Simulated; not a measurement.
**BiTe: from a first cell to all-electron results**

Aim: relax BiTe, then solve it with and without frozen cores. Methods of the runs shown: PAW and LAPW. Its runs: cell and atoms relaxed (PAW); the reference run (LAPW and PAW).

Program: an electronic-structure code. Level of theory: DFT PBE, with the methods named in each step. These are calculated values, not measurements.

1 further run of the same task is left out (it didn't finish).

**1. The system as given**

Symmetry: Fm-3m, No. 225, cubic system. Conventional cell: a = 6.470 Å, b = 6.470 Å, c = 6.470 Å, α = 90.00°, β = 90.00°, γ = 90.00°. Bi (site symmetry m-3m) is surrounded by 6 Te at 3.23 Å. Around Te (site symmetry m-3m) lie 6 Bi at 3.23 Å.

Coordinates:

```cif
data_structure
_symmetry_space_group_name_H-M 'Fm-3m'
_symmetry_Int_Tables_number 225
_cell_length_a 6.4700
_cell_length_b 6.4700
_cell_length_c 6.4700
_cell_angle_alpha 90.000
_cell_angle_beta 90.000
_cell_angle_gamma 90.000
_cell_volume 270.84
loop_
_atom_site_label
_atom_site_type_symbol
_atom_site_symmetry_multiplicity
_atom_site_Wyckoff_symbol
_atom_site_fract_x
_atom_site_fract_y
_atom_site_fract_z
_atom_site_occupancy
Bi1 Bi 4 a 0.00000 0.00000 0.00000 1
Te1 Te 4 b 0.50000 0.00000 0.00000 1
```

The file gives the conventional cell by its symmetry; the runs use the cell typed in the input.

Atoms are numbered in the order of the input: Bi1, Te2.

**2. Cell and atoms relaxed, PAW**

input.yaml

```yaml
crystal:
  lattice:
    - [0.0, 3.235, 3.235]
    - [3.235, 0.0, 3.235]
    - [3.235, 3.235, 0.0]
  atoms:
    - { symbol: Bi, position: [0.0, 0.0, 0.0] }
    - { symbol: Te, position: [0.5, 0.5, 0.5] }
kpoints:
  mp_grid: { grid: [11, 11, 11] }
scf:
  occupations: { method: fermi_dirac, width: 0.05 }
hamiltonian:
  xc: pbe
  pseudopotentials: { kind: paw }
output:
  forces: true
  stress: true
relax:
  f_tol: 0.005
  max_steps: 50
  cell: {}
```

Started as:

```sh
$ dft run input.yaml --threads 1 --pin off --max-ram 2048MiB --backend cpu --events-out ev --progress --plain --runs-dir out
```

The program printed:

```text
Engine: dft
Pseudopotentials: kind: paw
Pseudopotential: Bi, paw, valence charge 15, recommended cutoff 420 eV (normal)
Pseudopotential: Te, paw, valence charge 16, recommended cutoff 420 eV (normal)
Functional definition: PBE
  parameter kappa = 0.804
  parameter beta = 0.06672455060314922
  exchange = pbe_x(kappa = kappa, mu = beta*pi^2/3)
  correlation = pbe_c(beta = beta)
Crystal: 2 atoms, lattice volume = 67.710 Å³
Basis set: ecut = 420 eV, 1363 PW (Γ), exchange–correlation on 64×64×64 points (8 copies of the dense FFT grid, shifted against one another)
Bands: 20, of which v1, the nominal top of the filled ones, is band 16 counted from 1 (15 counted from 0)
Symmetry: 48 space group operations
Space group: Fm-3m (ITA 225), of the structure as read, at distance tolerance 4.1e-5 Å
k-points: 56 of 1331
Non-local potential: Bi, projectors of the file, l = 0: 2, l = 1: 2, l = 2: 2, l = 3: 2
Non-local potential: Te, projectors of the file, l = 0: 2, l = 1: 2, l = 2: 2, l = 3: 2
PAW form: soft (Blöchl's): semilocal exchange-correlation on the pseudo side does not see the compensation charge
PAW one-centre angular grid: Bi, 590 points (default); XC on 64 Gauss nodes
PAW one-centre angular grid: Te, 590 points (default); XC on 64 Gauss nodes
Initial density: superposition of atomic densities (neutral atoms: chi_scale 0, normalization atom), corrected by the library's trained network
Initial wavefunctions: pseudopotential atomic-orbital guess
Functional: x = pbe(κ = 0.804, μ = 0.2195149727645171), c = pbe(β = 0.06672455060314922)
SCF iter   1: F=—  HF=-19376.657854 eV  |F-HF|=—  |Δ(HF+E_count)|=         —  Δρ=9.70e-4  dr2=1.20e-3  ethr=1.77e-3  ⟨swp⟩=6.5  Hψ=5826  notcnv=0
preconditioner: auto → LDOS  [metal: Δε(μ)=0.032 eV  Ē_g=9.468 eV  σ=0.050 eV  W_gap=0.15  n_scr=14 (ndim 8)  ℏωp=15.0 eV  f_vac=0.012  D(μ)=1.44/eV (n_scr^D=14)  β→1.0]
SCF iter   2: F=—  HF=-19376.656242 eV  |F-HF|=—  |Δ(HF+E_count)|=   1.61e-3  Δρ=6.16e-4  dr2=1.90e-4  ethr=3.88e-6  ⟨swp⟩=2.2  Hψ=2500  notcnv=0  defer=5
SCF iter   3: F=—  HF=-19376.656166 eV  |F-HF|=—  |Δ(HF+E_count)|=   7.58e-5  Δρ=2.32e-4  dr2=3.55e-5  ethr=6.13e-7  ⟨swp⟩=2.0  Hψ=1976  notcnv=0  defer=6
SCF iter   4: F=—  HF=-19376.656146 eV  |F-HF|=—  |Δ(HF+E_count)|=   2.00e-5  Δρ=1.10e-4  dr2=7.95e-6  ethr=1.15e-7  ⟨swp⟩=2.0  Hψ=1521  notcnv=0  defer=6
SCF iter   5: F=—  HF=-19376.656142 eV  |F-HF|=—  |Δ(HF+E_count)|=   4.02e-6  Δρ=3.73e-5  dr2=9.35e-7  ethr=2.57e-8  ⟨swp⟩=2.1  Hψ=1943  notcnv=0  defer=6
SCF iter   6: F=-19376.656141 eV  HF=-19376.656141 eV  |F-HF|=1.64e-8  |Δ(HF+E_count)|=   4.90e-7  Δρ=4.72e-6  dr2=1.52e-8  ethr=3.23e-10  ⟨swp⟩=4.0  Hψ=5094  notcnv=0
SCF 1 converged in 6 iterations: F = -19376.656141 eV  dr2 = 1.52e-8
relax step   1: F+E_penalty+E_count = -19376.65614126 eV  Δ(F+E_penalty+E_count) = +0.000e0 eV  max|allowed force component| = 2.209e-29 eV/Å  Δτ_max = 0.0000 Å  P = +0.727 GPa  Ω = 67.710 Å³  (6 SCF iters, dr2 threshold 1.00e-7 eV, accepted)
Crystal: 2 atoms, lattice volume = 69.195 Å³
Initial density: handed on by an earlier stage of this run
Initial wavefunctions: those handed on with the density
iter 1 solved again at ethr=1.10e-6 eV; its pass at ethr=3.10e-3 eV (dr2=3.42e-4 eV) is discarded
SCF iter   1: F=—  HF=-19376.657791 eV  |F-HF|=—  |Δ(HF+E_count)|=         —  Δρ=4.25e-4  dr2=2.88e-4  ethr=1.10e-6  ⟨swp⟩=2.9  Hψ=7633  notcnv=0
preconditioner: auto → LDOS  [metal: Δε(μ)=0.020 eV  Ē_g=9.380 eV  σ=0.050 eV  W_gap=0.10  n_scr=14 (ndim 8)  ℏωp=14.8 eV  f_vac=0.013  D(μ)=1.54/eV (n_scr^D=14)  β→1.0]
SCF iter   2: F=—  HF=-19376.657724 eV  |F-HF|=—  |Δ(HF+E_count)|=   6.70e-5  Δρ=1.30e-4  dr2=1.39e-5  ethr=9.30e-7  ⟨swp⟩=2.1  Hψ=1383  notcnv=0
SCF iter   3: F=—  HF=-19376.657724 eV  |F-HF|=—  |Δ(HF+E_count)|=   2.82e-7  Δρ=4.56e-5  dr2=2.07e-6  ethr=4.50e-8  ⟨swp⟩=2.0  Hψ=1659  notcnv=0
SCF iter   4: F=-19376.657724 eV  HF=-19376.657724 eV  |F-HF|=1.06e-7  |Δ(HF+E_count)|=   4.40e-7  Δρ=1.84e-5  dr2=1.72e-7  ethr=6.45e-10  ⟨swp⟩=4.0  Hψ=5131  notcnv=0
SCF 2 converged in 4 iterations: F = -19376.657724 eV  dr2 = 1.72e-7
relax step   2: F+E_penalty+E_count = -19376.65772363 eV  Δ(F+E_penalty+E_count) = -1.582e-3 eV  max|allowed force component| = 1.578e-29 eV/Å  Δτ_max = 0.0000 Å  P = -0.309 GPa  Ω = 69.195 Å³  energy of the carried Pulay correction = -2.593e-4 eV  (4 SCF iters, dr2 threshold 2.00e-7 eV, accepted)
Crystal: 2 atoms, lattice volume = 68.746 Å³
iter 1 solved again at ethr=1.76e-7 eV; its pass at ethr=3.10e-3 eV (dr2=5.47e-5 eV) is discarded
SCF iter   1: F=—  HF=-19376.658256 eV  |F-HF|=—  |Δ(HF+E_count)|=         —  Δρ=1.24e-4  dr2=2.61e-5  ethr=1.76e-7  ⟨swp⟩=3.0  Hψ=7100  notcnv=0
preconditioner: auto → LDOS  [metal: Δε(μ)=0.023 eV  Ē_g=9.405 eV  σ=0.050 eV  W_gap=0.12  n_scr=14 (ndim 8)  ℏωp=14.9 eV  f_vac=0.012  D(μ)=1.51/eV (n_scr^D=14)  β→1.0]
SCF iter   2: F=—  HF=-19376.658249 eV  |F-HF|=—  |Δ(HF+E_count)|=   7.46e-6  Δρ=4.60e-5  dr2=1.32e-6  ethr=8.43e-8  ⟨swp⟩=2.6  Hψ=1674  notcnv=0
SCF iter   3: F=—  HF=-19376.658249 eV  |F-HF|=—  |Δ(HF+E_count)|=   3.11e-7  Δρ=2.36e-5  dr2=4.73e-7  ethr=6.45e-10  ⟨swp⟩=5.8  Hψ=4599  notcnv=0
SCF iter   4: F=-19376.658249 eV  HF=-19376.658249 eV  |F-HF|=3.93e-9  |Δ(HF+E_count)|=   1.92e-7  Δρ=4.58e-6  dr2=1.14e-8  ethr=6.45e-10  ⟨swp⟩=5.2  Hψ=4092  notcnv=0
SCF 3 converged in 4 iterations: F = -19376.658249 eV  dr2 = 1.14e-8
relax step   3: F+E_penalty+E_count = -19376.65824899 eV  Δ(F+E_penalty+E_count) = -5.254e-4 eV  max|allowed force component| = 1.072e-29 eV/Å  Δτ_max = 0.0000 Å  P = -0.008 GPa  Ω = 68.746 Å³  energy of the carried Pulay correction = -1.814e-4 eV  (4 SCF iters, dr2 threshold 2.00e-7 eV, accepted)
Initial wavefunctions: pseudopotential atomic-orbital guess (no wavefunctions were taken with the density)
iter 1 solved again at ethr=1.75e-7 eV; its pass at ethr=3.10e-3 eV (dr2=5.44e-5 eV) is discarded
SCF iter   1: F=—  HF=-19376.657893 eV  |F-HF|=—  |Δ(HF+E_count)|=         —  Δρ=2.20e-4  dr2=7.77e-7  ethr=1.75e-7  ⟨swp⟩=3.8  Hψ=9248  notcnv=0
preconditioner: auto → LDOS  [metal: Δε(μ)=0.023 eV  Ē_g=9.406 eV  σ=0.050 eV  W_gap=0.12  n_scr=14 (ndim 8)  ℏωp=14.9 eV  f_vac=0.012  D(μ)=1.51/eV (n_scr^D=14)  β→1.0]
SCF iter   2: F=—  HF=-19376.658429 eV  |F-HF|=—  |Δ(HF+E_count)|=   5.36e-4  Δρ=7.56e-6  dr2=2.43e-8  ethr=2.51e-9  ⟨swp⟩=2.1  Hψ=1990  notcnv=0
SCF iter   3: F=—  HF=-19376.658429 eV  |F-HF|=—  |Δ(HF+E_count)|=   8.91e-9  Δρ=3.37e-6  dr2=6.99e-9  ethr=7.85e-11  ⟨swp⟩=2.0  Hψ=2000  notcnv=0
SCF iter   4: F=—  HF=-19376.658429 eV  |F-HF|=—  |Δ(HF+E_count)|=  4.00e-11  Δρ=6.18e-7  dr2=3.48e-10  ethr=2.26e-11  ⟨swp⟩=2.0  Hψ=1990  notcnv=0
SCF iter   5: F=-19376.658429 eV  HF=-19376.658429 eV  |F-HF|=7.28e-12  |Δ(HF+E_count)|=  7.28e-12  Δρ=1.37e-7  dr2=1.89e-11  ethr=1.00e-12  ⟨swp⟩=5.8  Hψ=6428  notcnv=0
SCF 4 converged in 5 iterations: F = -19376.658429 eV  dr2 = 1.89e-11
relax step   4: F+E_penalty+E_count = -19376.65842916 eV  Δ(F+E_penalty+E_count) = -1.802e-4 eV  max|allowed force component| = 7.363e-30 eV/Å  Δτ_max = 0.0000 Å  P = -0.010 GPa  Ω = 68.746 Å³  stress off target by 9.75e-3 GPa  SCF on the basis re-selected at this cell (its energy is not comparable with the rows above)  (5 SCF iters)
basis re-selected at this cell: Δ(F+E_penalty+E_count) = -1.802e-4 eV, ΔP = -0.001 GPa vs the last step (what re-selecting the basis moved, of the pressure what is left beyond the Pulay correction that the steps carried, after the strain that the cell walked since its last selection, with what the two solves' SCF thresholds leave and, on support functions, any second-order correction that the steps lacked; it is no measure of the basis error at this ecutwfc). This SCF's stress stands 9.75e-3 GPa from its target on what of the cell is left free (relax.cell.stress_tol is 5.00e-2 GPa) and its largest allowed force component is 7.36e-30 eV/Å (relax.f_tol is 5.00e-3 eV/Å): within both
SCF converged after 5 iterations
Free energy (F): -19376.658429 eV
Harris-Foulkes:  -19376.658429 eV  (|F-HF|=7.28e-12)
Internal energy: -19376.646218 eV  (E = F + TS)
E sigma→0 (E₀):  -19376.652323 eV
Entropy (-TS):   -0.012211 eV (-6.106 meV/atom)
Fermi energy:    9.578432 eV
--- Per-component energies (eV) ---
  E_band       = -370.292263
  E_kinetic    = 481.329962
  E_local      = -2785.302874  (includes V_loc(G=0)·N_el)
  E_nonlocal   = 249.883104
  E_hartree    = 1298.622780
  E_xc         = -275.310882
  E_vxc        = -247.917328  (∫ρ·V_xc dr)
  E_paw        = -15325.033736  (= ΣΔE_a)
  E_vpaw       = -665.530284  (= ΣTr[D̂ρ^β])
  E_aug_tail   = -0.000567  (compensation charges beyond the density's cutoff)
  E_ewald      = -3020.834004
  E_smearing   = -0.012211  (= −TS)
  E_closure    = 0.000000  (closes the sum)
  Σ components = -19376.658429   (vs F -19376.658429, Δ=0.00e0)
--- Forces (eV/Å), atoms counted from 1 ---
  atom   1  Bi    -0.00000000    -0.00000000    -0.00000000
  atom   2  Te     0.00000000     0.00000000     0.00000000
  max |Σ_I F_I| component: 1.05e-29 eV/Å
--- Stress (GPa, compression-positive) ---
       -0.009753      -0.000000       0.000000
       -0.000000      -0.009753      -0.000000
        0.000000      -0.000000      -0.009753
  P = ⅓ Tr σ = -0.0098 GPa (-0.098 kbar)
--- Relaxed structure (3 steps of the walk, 3 accepted, 1 SCFs on fresh bases) ---
  F+E_penalty+E_count = -19376.65842916 eV   max|allowed force component| = 7.363e-30 eV/Å   (the final SCF, on the basis selected at the relaxed cell)
  cell:  # Å, volume = 68.7455 Å³
    - [-7.643058049343385e-35, 3.2514079758743732, 3.2514079758743732]
    - [3.2514079758743732, 9.299053960034453e-34, 3.2514079758743732]
    - [3.2514079758743732, 3.2514079758743732, -2.675070317270185e-34]
  atoms:
    - { symbol: Bi, position: [-1.8604423728231713e-36, 7.441769491409685e-36, 2.4805898304423052e-36] }
    - { symbol: Te, position: [0.5, 0.5, 0.5] }
```

It took 13 s on 1 thread of AMD EPYC 7R43 (Zen 3), shared host; peak memory 0.46 GiB.

Step by step:

```tsv
step	energy from step 1 (eV/cell)	largest force component (eV/Å)	pressure (GPa)	volume (Å³)
1	0.0000	0.0000	0.73	67.71
2	-0.0016	0.0000	-0.31	69.19
3	-0.0021	0.0000	-0.01	68.75
4	-0.0023	0.0000	-0.01	68.75
```

Step 1 is the start. Step 4 repeats the geometry before on a plane-wave basis chosen anew for that cell, so the energy can jump there without any move; the table keeps such jumps.

| input's cell | before | after | change |
| --- | --- | --- | --- |
| a (Å) | 4.575 | 4.598 | +0.5 % |
| b (Å) | 4.575 | 4.598 | +0.5 % |
| c (Å) | 4.575 | 4.598 | +0.5 % |
| volume (Å³/atom) | 33.86 | 34.37 | +1.5 % |

[end of part 1 of 2]
